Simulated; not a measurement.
# SnO: stress in a strained cell, part 2 of 2

Aim: deform SnO (equal xx and yy strain of -1 %) and compute stress, forces and field gradients with LAPW, PAW and all-electron datasets made for the crystal.

DFT PBE; a database cell (COD). «Crystal datasets» are all-electron PAW datasets made for this crystal.

## (5) Datasets made for this crystal

input.yaml reads:

```yaml
crystal:
  lattice:
    - [3.76398, 0.0, 0.0]
    - [0.0, 3.76398, 0.0]
    - [0.0, 0.0, 4.836]
  atoms:
    - { symbol: Sn, position: [0.0, 0.5, 0.2385] }
    - { symbol: Sn, position: [0.5, 0.0, 0.7615] }
    - { symbol: O, position: [0.0, 0.0, 0.0] }
    - { symbol: O, position: [0.5, 0.5, 0.0] }
kpoints:
  mp_grid: { grid: [8, 8, 6] }
scf:
  occupations: { method: fermi_dirac, width: 0.01 }
hamiltonian:
  xc: pbe
  pseudopotentials: { kind: all_electron, datasets: crystal }
output:
  forces: true
  stress: true
  eigenvalues: true
  efg: { contact_densities: true }
```

Started as:

```bash
> dft run input.yaml --threads 1 --pin off --max-ram 4096MiB --backend cpu --events-out ev --progress --plain --runs-dir out
```

What it wrote:

```text
hamiltonian.pseudopotentials.datasets: crystal makes datasets for this crystal and solves the spheres of its atoms anew in each pass: cutoff 360.0 eV, the density's 1440.0 eV; for an error of 0.50 meV an atom under PBE, 2.0 meV for the cell; an energy difference from a run of another recipe may be off by several times the error for the cell, under r2SCAN by more, where some 0.1 meV an atom stays at smaller errors; O in spheres of 0.995 Å, 6 of its electrons in bands; Sn in spheres of 1.207 Å, 14 of its electrons in bands, 8 on its site; only band paths and densities of states list, in semicore columns, the levels of the semicore shells that are solved separately: 4s of Sn, 4p of Sn
Sn: output.efg is read without spin–orbit coupling, which moves field gradients at and beside such atoms by some per cent and up to a factor of two; PAW files take it under magnetization.noncollinear and magnetization.spin_orbit
Engine: dft
Pseudopotentials: kind: all_electron
Pseudopotential: Sn, paw, valence charge 22, recommended cutoff 360 eV (normal), Koelling and Harmon's equation, gaussian nucleus
Pseudopotential: O, paw, valence charge 6, recommended cutoff 360 eV (normal), Koelling and Harmon's equation, gaussian nucleus
Functional definition: PBE
  parameter kappa = 0.804
  parameter beta = 0.06672455060314922
  exchange = pbe_x(kappa = kappa, mu = beta*pi^2/3)
  correlation = pbe_c(beta = beta)
Crystal: 4 atoms, lattice volume = 68.514 Å³
Basis set: ecut = 360 eV, 1035 PW (Γ), exchange–correlation on 48×48×60 points (8 copies of the dense FFT grid, shifted against one another)
Bands: 24, of which v1, the nominal top of the filled ones, is band 20 counted from 1 (19 counted from 0)
Symmetry: 16 space group operations
Space group: P4/nmm (ITA 129), of the structure as read, at distance tolerance 4.1e-5 Å
k-points: 60 of 384
Non-local potential: Sn, projectors of the file, l = 0: 1, l = 1: 1, l = 2: 2
Non-local potential: O, projectors of the file, l = 0: 1, l = 1: 2
PAW form: soft (Blöchl's): semilocal exchange-correlation on the pseudo side does not see the compensation charge
PAW one-centre angular grid: Sn, 590 points (default); XC on its mesh's 1821 points in the sphere
PAW one-centre angular grid: O, 110 points (default); XC on its mesh's 1943 points in the sphere
Initial density: superposition of atomic densities (neutral atoms: chi_scale 0, normalization atom)
Initial wavefunctions: pseudopotential atomic-orbital guess
Functional: x = pbe(κ = 0.804, μ = 0.2195149727645171), c = pbe(β = 0.06672455060314922)
iter 1 solved again at ethr=3.59e-2 eV; its pass at ethr=1.00e-1 eV (dr2=1.44e1 eV) is discarded
SCF iter   1: F=—  HF=-340279.170489 eV  |F-HF|=—  |Δ(HF+E_count)|=         —  Δρ=1.41e-1  dr2=1.46e1  ethr=3.59e-2  ⟨swp⟩=2.0  Hψ=6607  notcnv=0
preconditioner: auto → Resta (q_TF=auto, 2.494 Å⁻¹)  ε∞=3.3  [insulator: Δε(μ)=0.915 eV  Ē_g=18.525 eV  σ=0.010 eV  W_gap=1.00  n_scr=18 (ndim 8)  ℏωp=28.4 eV  f_vac=0.000  D(μ)=0.00/eV (n_scr^D=0)  ε∞_Penn≈3.3]
iter 2 solved again at ethr=1.86e-3 eV; its pass at ethr=3.59e-2 eV (dr2=7.44e-1 eV) is discarded
SCF iter   2: F=—  HF=-340275.867366 eV  |F-HF|=—  |Δ(HF+E_count)|=    3.30e0  Δρ=5.03e-2  dr2=7.62e-1  ethr=1.86e-3  ⟨swp⟩=2.6  Hψ=6599  notcnv=0  defer=9
SCF iter   3: F=—  HF=-340275.663198 eV  |F-HF|=—  |Δ(HF+E_count)|=   2.04e-1  Δρ=1.97e-2  dr2=2.02e-1  ethr=1.86e-3  ⟨swp⟩=3.1  Hψ=3533  notcnv=0  defer=2
SCF iter   4: F=—  HF=-340275.640759 eV  |F-HF|=—  |Δ(HF+E_count)|=   2.24e-2  Δρ=5.02e-3  dr2=1.12e-2  ethr=5.04e-4  ⟨swp⟩=3.2  Hψ=3625  notcnv=0  defer=3
SCF iter   5: F=—  HF=-340275.644816 eV  |F-HF|=—  |Δ(HF+E_count)|=   4.06e-3  Δρ=1.26e-3  dr2=7.56e-4  ethr=2.80e-5  ⟨swp⟩=3.6  Hψ=3292  notcnv=0  defer=7
SCF iter   6: F=—  HF=-340275.645202 eV  |F-HF|=—  |Δ(HF+E_count)|=   3.86e-4  Δρ=4.58e-4  dr2=1.93e-4  ethr=1.89e-6  ⟨swp⟩=3.3  Hψ=4235  notcnv=0  defer=7
SCF iter   7: F=—  HF=-340275.645278 eV  |F-HF|=—  |Δ(HF+E_count)|=   7.62e-5  Δρ=2.08e-4  dr2=3.07e-5  ethr=4.83e-7  ⟨swp⟩=3.1  Hψ=2974  notcnv=0  defer=5
SCF iter   8: F=—  HF=-340275.645289 eV  |F-HF|=—  |Δ(HF+E_count)|=   1.05e-5  Δρ=3.87e-5  dr2=1.62e-6  ethr=7.68e-8  ⟨swp⟩=3.1  Hψ=3293  notcnv=0  defer=3
SCF iter   9: F=—  HF=-340275.645290 eV  |F-HF|=—  |Δ(HF+E_count)|=   6.45e-7  Δρ=3.14e-5  dr2=7.40e-7  ethr=4.04e-9  ⟨swp⟩=3.1  Hψ=3064  notcnv=0  defer=3
SCF iter  10: F=-340275.645290 eV  HF=-340275.645290 eV  |F-HF|=2.39e-9  |Δ(HF+E_count)|=   4.83e-8  Δρ=4.26e-6  dr2=1.39e-8  ethr=1.85e-9  ⟨swp⟩=3.2  Hψ=3026  notcnv=0  defer=1
SCF 1 converged in 10 iterations: F = -340275.645285 eV  dr2 = 1.39e-8
  Residual-converged pass: ⟨swp⟩=3.8  Hψ=3785  notcnv=0  max |occ|·‖R‖ = 6.6e-6 eV (tolerance 6.7e-6 eV)  dr2=1.31e-8  dr2_onsite=3.10e-9  max |Δocc| = 7.7e-11
SCF converged after 10 iterations
Free energy (F): -340275.645285 eV
Harris-Foulkes:  -340275.645285 eV  (|F-HF|=2.39e-9)
Internal energy: -340275.645150 eV  (E = F + TS)
E sigma→0 (E₀):  -340275.645217 eV
Entropy (-TS):   -0.000135 eV (-0.034 meV/atom)
Past the cutoff: the bands carry plane waves up to 1.75 times it, of which those up to 1.5 times it add -0.000244 eV an atom, each by itself; the spheres take 0.000302 eV an atom off the energy for waves past 1.75 times it
By the cutoff:   a pressure is off by up to 0.008 GPa (1.2 times the spheres' own share and the shells' term, over an atom's volume, and 0.004 GPa: a bound that held against runs at twice the plane waves)
Past the cutoffs: a stress includes 0.0036 GPa for waves and charges beyond them, in addition to the slope of what the spheres take
In the spheres:  the bands' charges fall short by 2.9e-6 e at most (sound up to 1e-3), those of shells solved beside the bands by 1.1e-7 e (sound up to 5e-4)
Fermi energy:    12.802238 eV
--- Per-component energies (eV) ---
  The terms above E_closure are by the made datasets' own strengths, without shells solved beside the bands.
--- Forces (eV/Å), atoms counted from 1 ---
  atom   1  Sn     0.00000000     0.00000000     0.61349329
  atom   2  Sn    -0.00000000     0.00000000    -0.61349329
  atom   3  O      0.00000000     0.00000000    -0.00000000
  atom   4  O     -0.00000000     0.00000000     0.00000000
  max |Σ_I F_I| component: 1.11e-16 eV/Å
--- Stress (GPa, compression-positive) ---
        7.241429       0.000000      -0.000000
        0.000000       7.241429      -0.000000
       -0.000000      -0.000000       4.835833
  P = ⅓ Tr σ = 6.4396 GPa (64.396 kbar)
  It holds what live shells' own plane waves past their cutoff add
--- PAW observables at the nuclei: V_zz in 10²¹ V/m², potentials from the cell's mean, atoms counted from 1 ---
  atom   1  Sn V_zz =   -17.950700   η = -0.0000   by run symmetry: allowed
            electrostatic potential = -8173.409912 V   contact ρ = 1236329.429697 e/Å³
  atom   2  Sn V_zz =   -17.950700   η = 0.0000   by run symmetry: allowed
            electrostatic potential = -8173.409912 V   contact ρ = 1236329.429697 e/Å³
  atom   3  O  V_zz =    +0.552580   η = 0.0000   by run symmetry: allowed
            electrostatic potential = -626.047302 V   contact ρ = 2159.562607 e/Å³
  atom   4  O  V_zz =    +0.552580   η = 0.0000   by run symmetry: allowed
            electrostatic potential = -626.047302 V   contact ρ = 2159.562607 e/Å³
--- Band table (eV; the first three rows and the last of 60) ---
  k-point 0: bands = ["-9.4191", "-8.9403", "-8.9377", "-8.9377", "-8.8867", "-8.8790", "-8.8284", "-8.8261", "-8.7998", "-8.7998", "-7.7816", "-4.9460", "4.8412", "5.8832", "6.2646", "6.2646", "9.0929", "9.4560", "9.4560", "12.8296", "14.9824", "17.1163", "17.4395"]
  k-point 1: bands = ["-9.4147", "-8.9448", "-8.9310", "-8.9310", "-8.8834", "-8.8756", "-8.8317", "-8.8296", "-8.8074", "-8.8074", "-7.7718", "-4.9462", "4.1765", "6.2923", "6.2923", "6.8410", "9.0766", "9.4522", "9.4522", "12.5415", "14.6686", "16.6963", "16.6963"]
  k-point 2: bands = ["-9.4058", "-8.9540", "-8.9142", "-8.9142", "-8.8751", "-8.8660", "-8.8400", "-8.8394", "-8.8258", "-8.8258", "-7.7521", "-4.9464", "3.5305", "6.3491", "6.3491", "8.3444", "9.0444", "9.4437", "9.4437", "11.5264", "14.5093", "15.9560", "15.9560"]
  k-point 59: bands = ["-9.3419", "-9.3419", "-8.9001", "-8.9001", "-8.8659", "-8.8659", "-8.8374", "-8.8374", "-8.7970", "-8.7970", "-5.8721", "-5.8721", "3.5415", "3.5415", "6.9127", "6.9127", "9.9779", "9.9779", "10.1257", "10.1257", "14.9850", "14.9850", "16.8003"]
```

Run time: 17 s. Hardware: 1 thread of Intel Xeon Platinum 8488C (Sapphire Rapids), shared host; peak memory 0.78 GiB.

Result: pressure 6.44 GPa; no gap; largest force 0.613 eV/Å; Vzz Sn1 -17.95 (η = 0.00), O3 0.55 (η = 0.00) (10²¹ V/m²).

## (6) Stress and forces compared

Stress (GPa, compression positive):

```tsv
method	xx	yy	zz	yz	xz	xy
LAPW	7.24	7.24	4.84	0.00	0.00	0.00
PAW	7.28	7.28	4.86	0.00	0.00	0.00
crystal datasets	7.24	7.24	4.84	0.00	0.00	0.00
```

Forces (eV/Å):

```tsv
atom	LAPW x	LAPW y	LAPW z	PAW x	PAW y	PAW z	crystal datasets x	crystal datasets y	crystal datasets z
Sn1	0.000	0.000	0.613	0.000	0.000	0.617	0.000	0.000	0.613
Sn2	0.000	0.000	-0.613	0.000	0.000	-0.617	0.000	0.000	-0.613
O3	0.000	0.000	0.000	0.000	0.000	0.000	0.000	0.000	0.000
O4	0.000	0.000	0.000	0.000	0.000	0.000	0.000	0.000	0.000
```

| method | pressure (GPa) | largest force (eV/Å) | Vzz Sn1 (10²¹ V/m²) | Vzz O3 (10²¹ V/m²) | SCF cycles, all passes |
| --- | --- | --- | --- | --- | --- |
| LAPW | 6.44 | 0.613 | – | – | 10 |
| PAW | 6.47 | 0.617 | -18.18 | 0.54 | 7 |
| crystal datasets | 6.44 | 0.613 | -17.95 | 0.55 | 10 |

## (7) What came out

The summary covers parts 1 to 2.

| quantity | value |
| --- | --- |
| pressure | LAPW 6.44, PAW 6.47, crystal datasets 6.44 GPa |
| largest shear or deviatoric stress (LAPW) | 1.60 GPa |

**Reading.** The largest part of the stress beyond the pressure is 1.60 GPa in size, in the zz component; the atoms are carried along and not relaxed. No run of the undeformed cell stands beside it, so the pressure holds what the given cell had before the change. PAW: stress within 0.04 GPa of LAPW, forces within 4 meV/Å. Crystal datasets: stress within 0.01 GPa of LAPW, forces within 1 meV/Å.
